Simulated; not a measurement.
**CsHg2: one candidate structure**

Where does CsHg2 go from the start given, structure listed in a database for this formula (Imma, No. 74)?

Computed with an electronic-structure code (DFT PBE, scalar-relativistic, plane waves, PAW, unless a step's input says otherwise).

1 further run of the same task is left out (it didn't finish).

**1. The structure to begin with**

The structure is orthorhombic, space group Imma (No. 74). The conventional cell has a = 5.525 Å, b = 8.871 Å, c = 9.541 Å, α = 90.00°, β = 90.00°, γ = 90.00°. Cs (site symmetry mm2) is surrounded by 12 Hg at 3.84 to 4.10 Å. Hg (site symmetry m) is surrounded by 4 Hg at 3.18 to 3.42 Å.

Coordinates:

```xyz
6
Lattice="-2.7624 4.4353 4.7706 2.7624 -4.4353 4.7706 2.7624 4.4353 -4.7706" Properties=species:S:1:pos:R:3 pbc="T T T"
Cs    2.7624    2.2176    0.5589
Cs    0.0000    2.2176    4.2117
Hg    0.0000    0.6271    7.9507
Hg    2.7624    3.8082   -3.1801
Hg    2.7624   -0.6271    3.1801
Hg    0.0000    5.0624    1.5906
```

**2. Probe: one point at the start**

The input, input.yaml:

```yaml
crystal:
  lattice:
    - [-2.7623607134, 4.4352735601, 4.7706184734]
    - [2.7623607134, -4.4352735601, 4.7706184734]
    - [2.7623607134, 4.4352735601, -4.7706184734]
  atoms:
    - { symbol: Cs, position: [0.30857682, 0.55857682, 0.75] }
    - { symbol: Cs, position: [0.69142318, 0.44142318, 0.25] }
    - { symbol: Hg, position: [0.9039893, 0.83329548, 0.07069382] }
    - { symbol: Hg, position: [0.0960107, 0.16670451, 0.92930618] }
    - { symbol: Hg, position: [0.26260167, 0.83329548, 0.42930618] }
    - { symbol: Hg, position: [0.73739833, 0.16670451, 0.57069382] }
basis:
  ecutwfc: 420
kpoints:
  mp_grid: { grid: [4, 4, 4] }
hamiltonian:
  xc: pbe
scf:
  occupations: { method: gaussian, width: 0.1 }
  lower_state_search: "off"
output:
  forces: true
  stress: true
  eigenvalues: true
```

Started as:

```console
> dft run input.yaml --threads 1 --pin off --max-ram 2560MiB --backend cpu --events-out ev --progress --plain --runs-dir out
```

What it wrote (excerpt; [...] marks lines left out):

```text
[...]
SCF converged after 7 iterations
Free energy (F): -66596.999687 eV
[...]
E sigma→0 (E₀):  -66596.994668 eV
Entropy (-TS):   -0.010039 eV (-1.673 meV/atom)
Fermi energy:    8.705389 eV
[...]
--- Forces (eV/Å), atoms counted from 1 ---
  atom   1  Cs    -0.00000000     0.00000000     0.01155217
  atom   2  Cs     0.00000000     0.00000000    -0.01155217
  atom   3  Hg     0.00000000    -0.05513225     0.06713116
  atom   4  Hg    -0.00000000     0.05513225    -0.06713116
  atom   5  Hg     0.00000000     0.05513225     0.06713116
  atom   6  Hg    -0.00000000    -0.05513225    -0.06713116
[...]
--- Stress (GPa, compression-positive) ---
        0.660085       0.000000       0.000000
        0.000000       0.766067      -0.000000
        0.000000      -0.000000       0.866082
  P = ⅓ Tr σ = 0.7641 GPa (7.641 kbar)
--- Band table (eV; the first three rows and the last of 18) ---
[...]
```

Wall time 21 s (1 thread of Intel Xeon Platinum 8259CL at 2.50GHz (Skylake/Cascade Lake), shared host); peak memory 0.62 GiB.

From the probe: pressure 0.8 GPa, largest force 0.09 eV/Å, gap on this mesh none (metal). By this gap the next run takes a mesh of 8×8×8.

**3. Full relaxation**

Edit input.yaml of step 2 so:

```diff
@@ -15,3 +15,3 @@
 kpoints:
-  mp_grid: { grid: [4, 4, 4] }
+  mp_grid: { grid: [8, 8, 8] }
 hamiltonian:
@@ -20,3 +20,2 @@
   occupations: { method: gaussian, width: 0.1 }
-  lower_state_search: "off"
 output:
@@ -25 +24,6 @@
   eigenvalues: true
+relax:
+  adjacent_minimum: "off"
+  f_tol: 0.01
+  max_steps: 80
+  cell: { stress_tol: 0.05 }
```

Started as:

```console
> dft run input.yaml --threads 1 --pin off --max-ram 2560MiB --backend cpu --events-out ev --progress --plain --runs-dir out
```

What it wrote:

```text
Warning: RAYON_NUM_THREADS=1 ignored (pool sized by the plan → 1); use --threads N
Engine: dft, x86_64-unknown-linux-gnu
Pseudopotentials: kind: paw
Pseudopotential: Cs, paw, valence charge 9, recommended cutoff 420 eV (normal), Cs.paw
Pseudopotential: Hg, paw, valence charge 20, recommended cutoff 420 eV (normal), Hg.paw
Functional definition: PBE
  parameter kappa = 0.804
  parameter beta = 0.06672455060314922
  exchange = pbe_x(kappa = kappa, mu = beta*pi^2/3)
  correlation = pbe_c(beta = beta)
Crystal: 6 atoms, lattice volume = 233.795 Å³
Basis set: ecut = 420 eV, 4553 PW (Γ), exchange–correlation on 96×96×96 points (8 copies of the dense FFT grid, shifted against one another)
Bands: 59, of which v1, the nominal top of the filled ones, is band 49 counted from 1 (48 counted from 0)
Symmetry: 8 space group operations
Space group: Imma (ITA 74), of the structure as read, at distance tolerance 6.2e-5 Å
k-points: 95 of 512
Non-local potential: Cs, projectors of the file, l = 0: 3, l = 1: 2, l = 2: 2, l = 3: 2
Non-local potential: Hg, projectors of the file, l = 0: 3, l = 1: 2, l = 2: 2, l = 3: 1
PAW form: soft (Blöchl's): semilocal exchange-correlation on the pseudo side does not see the compensation charge
PAW one-centre angular grid: Cs, 194 points (default); XC on 64 Gauss nodes
PAW one-centre angular grid: Hg, 590 points (default); XC on 64 Gauss nodes
Initial density: superposition of atomic densities (neutral atoms: chi_scale 0, normalization atom), corrected by the library's trained network
Initial wavefunctions: pseudopotential atomic-orbital guess
Functional: x = pbe(κ = 0.804, μ = 0.2195149727645171), c = pbe(β = 0.06672455060314922)
SCF iter   1: F=—  HF=-66596.959061 eV  |F-HF|=—  |Δ(HF+E_count)|=         —  Δρ=9.52e-4  dr2=3.57e-3  ethr=1.77e-3  ⟨swp⟩=9.0  Hψ=22293  notcnv=0  defer=2
preconditioner: auto → LDOS  [metal: Δε(μ)=0.020 eV  Ē_g=9.402 eV  σ=0.100 eV  W_gap=0.11  n_scr=50 (ndim 8)  ℏωp=19.1 eV  f_vac=0.061  D(μ)=4.60/eV (n_scr^D=24)  β→1.0]
SCF iter   2: F=—  HF=-66596.964551 eV  |F-HF|=—  |Δ(HF+E_count)|=   5.49e-3  Δρ=7.97e-4  dr2=2.24e-3  ethr=3.65e-6  ⟨swp⟩=2.4  Hψ=10974  notcnv=0  defer=5
SCF iter   3: F=—  HF=-66596.964099 eV  |F-HF|=—  |Δ(HF+E_count)|=   4.52e-4  Δρ=2.67e-4  dr2=2.17e-4  ethr=2.29e-6  ⟨swp⟩=2.0  Hψ=7731  notcnv=0  defer=5
SCF iter   4: F=—  HF=-66596.964130 eV  |F-HF|=—  |Δ(HF+E_count)|=   3.09e-5  Δρ=7.46e-5  dr2=2.20e-5  ethr=2.21e-7  ⟨swp⟩=2.0  Hψ=9646  notcnv=0  defer=5
SCF iter   5: F=—  HF=-66596.964158 eV  |F-HF|=—  |Δ(HF+E_count)|=   2.78e-5  Δρ=4.68e-5  dr2=6.26e-6  ethr=2.24e-8  ⟨swp⟩=2.4  Hψ=8676  notcnv=0  defer=5
SCF iter   6: F=—  HF=-66596.964157 eV  |F-HF|=—  |Δ(HF+E_count)|=   7.39e-7  Δρ=1.20e-5  dr2=4.88e-7  ethr=6.38e-9  ⟨swp⟩=2.0  Hψ=7720  notcnv=0  defer=5
SCF iter   7: F=-66596.964158 eV  HF=-66596.964158 eV  |F-HF|=6.72e-9  |Δ(HF+E_count)|=   3.09e-7  Δρ=2.60e-6  dr2=1.50e-8  ethr=1.02e-10  ⟨swp⟩=11.0  Hψ=24219  notcnv=0
SCF 1 converged in 7 iterations: F = -66596.964158 eV  dr2 = 1.50e-8
relax step   1: F+E_penalty+E_count = -66596.96415759 eV  Δ(F+E_penalty+E_count) = +0.000e0 eV  max|allowed force component| = 2.424e-2 eV/Å  Δτ_max = 0.0000 Å  P = +0.734 GPa  Ω = 233.795 Å³  (7 SCF iters, dr2 threshold 1.00e-7 eV, accepted)
Crystal: 6 atoms, lattice volume = 238.769 Å³
Basis set: ecut = 420 eV, 4671 PW (Γ), exchange–correlation on 96×96×96 points (8 copies of the dense FFT grid, shifted against one another)
Initial density: handed on by an earlier stage of this run
Initial wavefunctions: those handed on with the density
iter 1 solved again at ethr=8.57e-6 eV; its pass at ethr=3.10e-3 eV (dr2=8.40e-3 eV) is discarded
SCF iter   1: F=—  HF=-66596.985531 eV  |F-HF|=—  |Δ(HF+E_count)|=         —  Δρ=1.02e-3  dr2=9.04e-3  ethr=8.57e-6  ⟨swp⟩=2.0  Hψ=27283  notcnv=0
preconditioner: auto → LDOS  [metal: Δε(μ)=0.023 eV  Ē_g=9.383 eV  σ=0.100 eV  W_gap=0.13  n_scr=50 (ndim 8)  ℏωp=18.9 eV  f_vac=0.062  D(μ)=4.54/eV (n_scr^D=16)  β→1.0]
SCF iter   2: F=—  HF=-66596.984319 eV  |F-HF|=—  |Δ(HF+E_count)|=   1.21e-3  Δρ=1.32e-3  dr2=4.93e-3  ethr=8.57e-6  ⟨swp⟩=2.1  Hψ=8738  notcnv=0
SCF iter   3: F=—  HF=-66596.983021 eV  |F-HF|=—  |Δ(HF+E_count)|=   1.30e-3  Δρ=1.72e-4  dr2=2.55e-4  ethr=5.03e-6  ⟨swp⟩=2.0  Hψ=9829  notcnv=0
SCF iter   4: F=—  HF=-66596.982978 eV  |F-HF|=—  |Δ(HF+E_count)|=   4.31e-5  Δρ=1.01e-4  dr2=5.37e-5  ethr=2.61e-7  ⟨swp⟩=2.1  Hψ=8071  notcnv=0
SCF iter   5: F=—  HF=-66596.982966 eV  |F-HF|=—  |Δ(HF+E_count)|=   1.12e-5  Δρ=3.72e-5  dr2=4.51e-6  ethr=5.48e-8  ⟨swp⟩=2.0  Hψ=8564  notcnv=0
SCF iter   6: F=-66596.982967 eV  HF=-66596.982967 eV  |F-HF|=2.66e-7  |Δ(HF+E_count)|=   7.17e-7  Δρ=9.03e-6  dr2=2.09e-7  ethr=6.12e-10  ⟨swp⟩=5.4  Hψ=26180  notcnv=0
SCF 2 converged in 6 iterations: F = -66596.982967 eV  dr2 = 2.09e-7
relax step   2: F+E_penalty+E_count = -66596.98296730 eV  Δ(F+E_penalty+E_count) = -1.881e-2 eV  max|allowed force component| = 1.173e-2 eV/Å  Δτ_max = 0.0107 Å  P = +0.471 GPa  Ω = 238.769 Å³  energy of the carried Pulay correction = -6.547e-4 eV  (6 SCF iters, dr2 threshold 6.00e-7 eV, accepted)
Crystal: 6 atoms, lattice volume = 248.795 Å³
Basis set: ecut = 420 eV, 4815 PW (Γ), exchange–correlation on 96×96×96 points (8 copies of the dense FFT grid, shifted against one another)
iter 1 solved again at ethr=3.45e-5 eV; its pass at ethr=3.10e-3 eV (dr2=3.38e-2 eV) is discarded
SCF iter   1: F=—  HF=-66597.009029 eV  |F-HF|=—  |Δ(HF+E_count)|=         —  Δρ=1.93e-3  dr2=3.54e-2  ethr=3.45e-5  ⟨swp⟩=1.3  Hψ=27074  notcnv=0
preconditioner: auto → LDOS  [metal: Δε(μ)=0.022 eV  Ē_g=9.330 eV  σ=0.100 eV  W_gap=0.12  n_scr=50 (ndim 8)  ℏωp=18.5 eV  f_vac=0.071  D(μ)=4.42/eV (n_scr^D=16)  β→1.0]
SCF iter   2: F=—  HF=-66597.003417 eV  |F-HF|=—  |Δ(HF+E_count)|=   5.61e-3  Δρ=2.39e-3  dr2=1.72e-2  ethr=3.45e-5  ⟨swp⟩=2.1  Hψ=8606  notcnv=0
SCF iter   3: F=—  HF=-66596.999041 eV  |F-HF|=—  |Δ(HF+E_count)|=   4.38e-3  Δρ=4.47e-4  dr2=1.47e-3  ethr=1.75e-5  ⟨swp⟩=2.0  Hψ=10272  notcnv=0  defer=1
SCF iter   4: F=—  HF=-66596.998679 eV  |F-HF|=—  |Δ(HF+E_count)|=   3.62e-4  Δρ=1.88e-4  dr2=2.28e-4  ethr=1.50e-6  ⟨swp⟩=2.0  Hψ=8331  notcnv=0  defer=1
SCF iter   5: F=—  HF=-66596.998653 eV  |F-HF|=—  |Δ(HF+E_count)|=   2.58e-5  Δρ=7.05e-5  dr2=1.78e-5  ethr=2.32e-7  ⟨swp⟩=2.0  Hψ=8309  notcnv=0  defer=1
SCF iter   6: F=—  HF=-66596.998656 eV  |F-HF|=—  |Δ(HF+E_count)|=   3.42e-6  Δρ=1.92e-5  dr2=1.16e-6  ethr=1.82e-8  ⟨swp⟩=2.0  Hψ=9662  notcnv=0  defer=1
SCF iter   7: F=-66596.998658 eV  HF=-66596.998658 eV  |F-HF|=2.20e-7  |Δ(HF+E_count)|=   1.13e-6  Δρ=7.46e-6  dr2=1.27e-7  ethr=6.12e-10  ⟨swp⟩=10.3  Hψ=24144  notcnv=0
SCF 3 converged in 7 iterations: F = -66596.998658 eV  dr2 = 1.27e-7
relax step   3: F+E_penalty+E_count = -66596.99865775 eV  Δ(F+E_penalty+E_count) = -1.569e-2 eV  max|allowed force component| = 7.639e-3 eV/Å  Δτ_max = 0.0340 Å  P = +0.061 GPa  Ω = 248.795 Å³  energy of the carried Pulay correction = -1.934e-3 eV  (7 SCF iters, dr2 threshold 6.00e-7 eV, accepted)
[... 12 lines left out ...]
relax step   4: F+E_penalty+E_count = -66596.99924947 eV  Δ(F+E_penalty+E_count) = -5.917e-4 eV  max|allowed force component| = 3.532e-3 eV/Å  Δτ_max = 0.0175 Å  P = +0.005 GPa  Ω = 251.107 Å³  energy of the carried Pulay correction = -2.221e-3 eV  (7 SCF iters, dr2 threshold 1.51e-8 eV, accepted)
[... 14 lines left out ...]
relax step   5: F+E_penalty+E_count = -66596.99927935 eV  Δ(F+E_penalty+E_count) = -2.989e-5 eV  max|allowed force component| = 1.366e-3 eV/Å  Δτ_max = 0.0044 Å  P = -0.004 GPa  Ω = 251.614 Å³  energy of the carried Pulay correction = -2.284e-3 eV  (9 SCF iters, accepted)
[... 13 lines left out ...]
relax step   6: F+E_penalty+E_count = -66596.99930330 eV  Δ(F+E_penalty+E_count) = -2.395e-5 eV  max|allowed force component| = 1.016e-3 eV/Å  Δτ_max = 0.0020 Å  P = -0.011 GPa  Ω = 251.969 Å³  energy of the carried Pulay correction = -2.328e-3 eV  (8 SCF iters, accepted)
Basis set: ecut = 420 eV, 4883 PW (Γ), exchange–correlation on 100×100×100 points (8 copies of the dense FFT grid, shifted against one another)
Initial wavefunctions: pseudopotential atomic-orbital guess (no wavefunctions were taken with the density)
iter 1 solved again at ethr=2.13e-7 eV; its pass at ethr=3.10e-3 eV (dr2=2.09e-4 eV) is discarded
SCF iter   1: F=—  HF=-66596.995688 eV  |F-HF|=—  |Δ(HF+E_count)|=         —  Δρ=2.95e-4  dr2=1.12e-5  ethr=2.13e-7  ⟨swp⟩=3.0  Hψ=36913  notcnv=0
preconditioner: auto → LDOS  [metal: Δε(μ)=0.014 eV  Ē_g=9.257 eV  σ=0.100 eV  W_gap=0.08  n_scr=50 (ndim 8)  ℏωp=18.4 eV  f_vac=0.076  D(μ)=4.30/eV (n_scr^D=16)  β→1.0]
SCF iter   2: F=—  HF=-66597.001235 eV  |F-HF|=—  |Δ(HF+E_count)|=   5.55e-3  Δρ=2.76e-5  dr2=1.68e-6  ethr=1.14e-8  ⟨swp⟩=2.5  Hψ=10366  notcnv=0
SCF iter   3: F=—  HF=-66597.001219 eV  |F-HF|=—  |Δ(HF+E_count)|=   1.54e-5  Δρ=1.56e-5  dr2=7.74e-7  ethr=1.71e-9  ⟨swp⟩=2.0  Hψ=10267  notcnv=0
SCF iter   4: F=—  HF=-66597.001220 eV  |F-HF|=—  |Δ(HF+E_count)|=   3.93e-7  Δρ=4.59e-6  dr2=8.96e-8  ethr=7.89e-10  ⟨swp⟩=2.0  Hψ=7961  notcnv=0
SCF iter   5: F=—  HF=-66597.001220 eV  |F-HF|=—  |Δ(HF+E_count)|=   6.68e-7  Δρ=1.13e-6  dr2=1.61e-8  ethr=9.14e-11  ⟨swp⟩=2.0  Hψ=8534  notcnv=0
SCF iter   6: F=—  HF=-66597.001220 eV  |F-HF|=—  |Δ(HF+E_count)|=   1.16e-8  Δρ=8.70e-7  dr2=3.10e-9  ethr=1.65e-11  ⟨swp⟩=2.0  Hψ=8609  notcnv=0
SCF iter   7: F=—  HF=-66597.001220 eV  |F-HF|=—  |Δ(HF+E_count)|=   1.05e-9  Δρ=1.60e-7  dr2=8.87e-11  ethr=3.16e-12  ⟨swp⟩=2.0  Hψ=8561  notcnv=0
SCF iter   8: F=-66597.001220 eV  HF=-66597.001220 eV  |F-HF|=5.82e-11  |Δ(HF+E_count)|=  3.35e-10  Δρ=5.78e-8  dr2=9.31e-12  ethr=1.00e-12  ⟨swp⟩=6.0  Hψ=20437  notcnv=0
SCF 7 converged in 8 iterations: F = -66597.001220 eV  dr2 = 9.31e-12
relax step   7: F+E_penalty+E_count = -66597.00122022 eV  Δ(F+E_penalty+E_count) = -1.917e-3 eV  max|allowed force component| = 9.735e-4 eV/Å  Δτ_max = 0.0000 Å  P = -0.019 GPa  Ω = 251.969 Å³  stress off target by 2.74e-2 GPa  SCF on the basis re-selected at this cell (its energy is not comparable with the rows above)  (8 SCF iters)
basis re-selected at this cell: Δ(F+E_penalty+E_count) = -1.917e-3 eV, ΔP = -0.008 GPa vs the last step (what re-selecting the basis moved, of the pressure what is left beyond the Pulay correction that the steps carried, after the strain that the cell walked since its last selection, with what the two solves' SCF thresholds leave and, on support functions, any second-order correction that the steps lacked; it is no measure of the basis error at this ecutwfc). The dense FFT grid was sized anew with the basis: this SCF ran on 50×50×50 points, the steps before it on 48×48×48, so part of this shift can come from that change (see relax.cell in the input reference). This SCF's stress stands 2.74e-2 GPa from its target on what of the cell is left free (relax.cell.stress_tol is 5.00e-2 GPa) and its largest allowed force component is 9.74e-4 eV/Å (relax.f_tol is 1.00e-2 eV/Å): within both
SCF converged after 8 iterations
Free energy (F): -66597.001220 eV
Harris-Foulkes:  -66597.001220 eV  (|F-HF|=5.82e-11)
Internal energy: -66596.979729 eV  (E = F + TS)
E sigma→0 (E₀):  -66596.990475 eV
Entropy (-TS):   -0.021491 eV (-3.582 meV/atom)
Fermi energy:    7.907625 eV
--- Per-component energies (eV) ---
  E_band       = -2197.321538
  E_kinetic    = 2703.042447
  E_local      = -15843.042208  (includes V_loc(G=0)·N_el)
  E_nonlocal   = 348.640398
  E_hartree    = 6855.980439
  E_xc         = -1230.305026
  E_vxc        = -1301.428904  (∫ρ·V_xc dr)
  E_paw        = -49914.399423  (= ΣΔE_a)
  E_vpaw       = -1816.497910  (= ΣTr[D̂ρ^β])
  E_aug_tail   = 0.003714  (compensation charges beyond the density's cutoff)
  E_ewald      = -9516.900071
  E_smearing   = -0.021491  (= −TS)
  E_closure    = -0.000000  (closes the sum)
  Σ components = -66597.001220   (vs F -66597.001220, Δ=0.00e0)
--- Forces (eV/Å), atoms counted from 1 ---
  atom   1  Cs     0.00000000     0.00000000     0.00076948
  atom   2  Cs     0.00000000     0.00000000    -0.00076948
  atom   3  Hg     0.00000000     0.00097354     0.00072476
  atom   4  Hg     0.00000000    -0.00097354    -0.00072476
  atom   5  Hg     0.00000000    -0.00097354     0.00072476
  atom   6  Hg     0.00000000     0.00097354    -0.00072476
  max |Σ_I F_I| component: 1.08e-19 eV/Å
--- Stress (GPa, compression-positive) ---
       -0.024585       0.000000       0.000000
        0.000000      -0.027428       0.000000
        0.000000       0.000000      -0.004006
  P = ⅓ Tr σ = -0.0187 GPa (-0.187 kbar)
--- Band table (eV; the first three rows and the last of 95) ---
  k-point 0: bands = ["-107.2387", "-107.2385", "-107.2383", "-107.2382", "-55.6928", "-55.6904", "-55.6889", "-55.6868", "-55.6828", "-55.6824", "-55.6695", "-55.6689", "-55.6681", "-55.6641", "-55.6623", "-55.6617", "-15.1167", "-15.0864", "-2.1439", "-2.0685", "-1.9691", "-1.9346", "-1.9286", "-1.8520", "0.4412", "0.6066", "0.6184", "0.6585", "0.6640", "0.6760", "0.6976", "0.7307", "0.7636", "0.8576", "0.8580", "0.9411", "0.9785", "1.0163", "1.0635", "1.0646", "1.1774", "1.2288", "1.2407", "1.3819", "1.4227", "3.6333", "5.2029", "5.5700", "7.6833", "8.1515", "8.3506", "8.7021", "8.8140", "10.2667", "10.6493", "10.6897", "11.2917", "11.5964", "12.2748"]
  k-point 1: bands = ["-107.2387", "-107.2385", "-107.2383", "-107.2382", "-55.6928", "-55.6906", "-55.6889", "-55.6872", "-55.6823", "-55.6817", "-55.6705", "-55.6695", "-55.6674", "-55.6642", "-55.6621", "-55.6616", "-15.1153", "-15.0873", "-2.1337", "-2.0710", "-1.9851", "-1.9504", "-1.9216", "-1.8631", "0.4425", "0.5764", "0.5849", "0.6338", "0.6428", "0.6716", "0.7199", "0.7459", "0.8007", "0.8055", "0.8664", "0.9736", "0.9845", "1.0141", "1.0740", "1.1081", "1.1571", "1.2334", "1.2703", "1.3754", "1.5505", "3.6714", "4.8696", "5.4598", "7.8205", "8.1658", "8.5496", "8.7138", "9.0404", "10.2144", "10.4995", "10.7888", "10.8020", "11.6540", "12.6705"]
  k-point 2: bands = ["-107.2386", "-107.2385", "-107.2384", "-107.2382", "-55.6926", "-55.6911", "-55.6889", "-55.6878", "-55.6808", "-55.6799", "-55.6722", "-55.6710", "-55.6666", "-55.6645", "-55.6618", "-55.6615", "-15.1113", "-15.0900", "-2.1062", "-2.0775", "-2.0166", "-1.9831", "-1.9162", "-1.8877", "0.4440", "0.5226", "0.5672", "0.5773", "0.6044", "0.6674", "0.6916", "0.7230", "0.8114", "0.8484", "0.9007", "0.9618", "0.9988", "1.0659", "1.1105", "1.1106", "1.1647", "1.2266", "1.3351", "1.3618", "1.9199", "3.8059", "4.2597", "5.1463", "8.1139", "8.1590", "8.4717", "8.6923", "9.5353", "9.9607", "10.4592", "10.6901", "11.2282", "11.9054", "12.4380"]
  k-point 94: bands = ["-107.2387", "-107.2385", "-107.2383", "-107.2382", "-55.6926", "-55.6906", "-55.6893", "-55.6865", "-55.6830", "-55.6823", "-55.6694", "-55.6690", "-55.6665", "-55.6657", "-55.6637", "-55.6602", "-15.1037", "-15.0986", "-2.2309", "-2.1592", "-1.9930", "-1.9090", "-1.8861", "-1.8223", "0.4384", "0.5385", "0.5968", "0.6069", "0.6803", "0.6833", "0.6972", "0.7201", "0.8232", "0.8771", "0.8782", "0.8876", "0.9782", "1.0254", "1.0354", "1.1255", "1.1470", "1.1825", "1.2283", "1.3470", "2.4439", "3.2203", "3.9308", "6.8740", "7.2550", "8.1904", "8.5991", "9.9285", "10.2047", "10.2452", "10.3515", "10.5982", "10.7906", "11.0766", "11.2736"]
--- Relaxed structure (6 steps of the walk, 6 accepted, 1 SCFs on fresh bases) ---
  F+E_penalty+E_count = -66597.00122022 eV   max|allowed force component| = 9.735e-4 eV/Å   (the final SCF, on the basis selected at the relaxed cell)
  cell:  # Å, volume = 251.9687 Å³
    - [-2.8192897822904404, 4.54103559476047, 4.920304658915637]
    - [2.8192897822904404, -4.54103559476047, 4.920304658915637]
    - [2.8192897822904404, 4.54103559476047, -4.920304658915637]
  atoms:
    - { symbol: Cs, position: [0.302904924708141, 0.552904924708141, 0.75] }
    - { symbol: Cs, position: [0.697095075291859, 0.447095075291859, 0.24999999999999992] }
    - { symbol: Hg, position: [0.8994930446926743, 0.8296778062597165, 0.06981523843295785] }
    - { symbol: Hg, position: [0.10050695530732545, 0.1703221937402834, 0.930184761567042] }
    - { symbol: Hg, position: [0.25986256782675865, 0.8296778062597168, 0.4301847615670421] }
    - { symbol: Hg, position: [0.7401374321732412, 0.17032219374028354, 0.5698152384329579] }
```

Run time: 14 min. Hardware: 1 thread of Intel Xeon Platinum 8259CL at 2.50GHz (Skylake/Cascade Lake), shared host; peak memory 1.2 GiB.

The steps of the relaxation:

| step | E - E(step 1) (eV/cell) | largest force component (eV/Å) | pressure (GPa) | volume (Å³) |
| --- | --- | --- | --- | --- |
| 1 | 0.0000 | 0.0242 | 0.73 | 233.80 |
| 2 | -0.0188 | 0.0117 | 0.47 | 238.77 |
| 3 | -0.0345 | 0.0076 | 0.06 | 248.80 |
| 4 | -0.0351 | 0.0035 | 0.00 | 251.11 |
| 5 | -0.0351 | 0.0014 | 0.00 | 251.61 |
| 6 | -0.0351 | 0.0010 | -0.01 | 251.97 |
| 7 | -0.0371 | 0.0010 | -0.02 | 251.97 |

Step 1 is the start. Step 7 repeats the geometry before it on a plane-wave basis chosen anew for that cell, so its energy need not be comparable with the rows above.

Lengths and angles in the start's conventional setting:

|  | before | after | change |
| --- | --- | --- | --- |
| a (Å) | 5.525 | 5.639 | +2.1 % |
| b (Å) | 8.871 | 9.082 | +2.4 % |
| c (Å) | 9.541 | 9.841 | +3.1 % |
| volume (Å³/atom) | 38.97 | 41.99 | +7.8 % |
| shortest distance (Å) | 3.181 | 3.226 | +1.4 % |
| space group (0.01 Å) | Imma | Imma | same |

Forces and stress were held to the start's 8 operations: a distortion of lower symmetry was not tested.

[end of part 1 of 2]
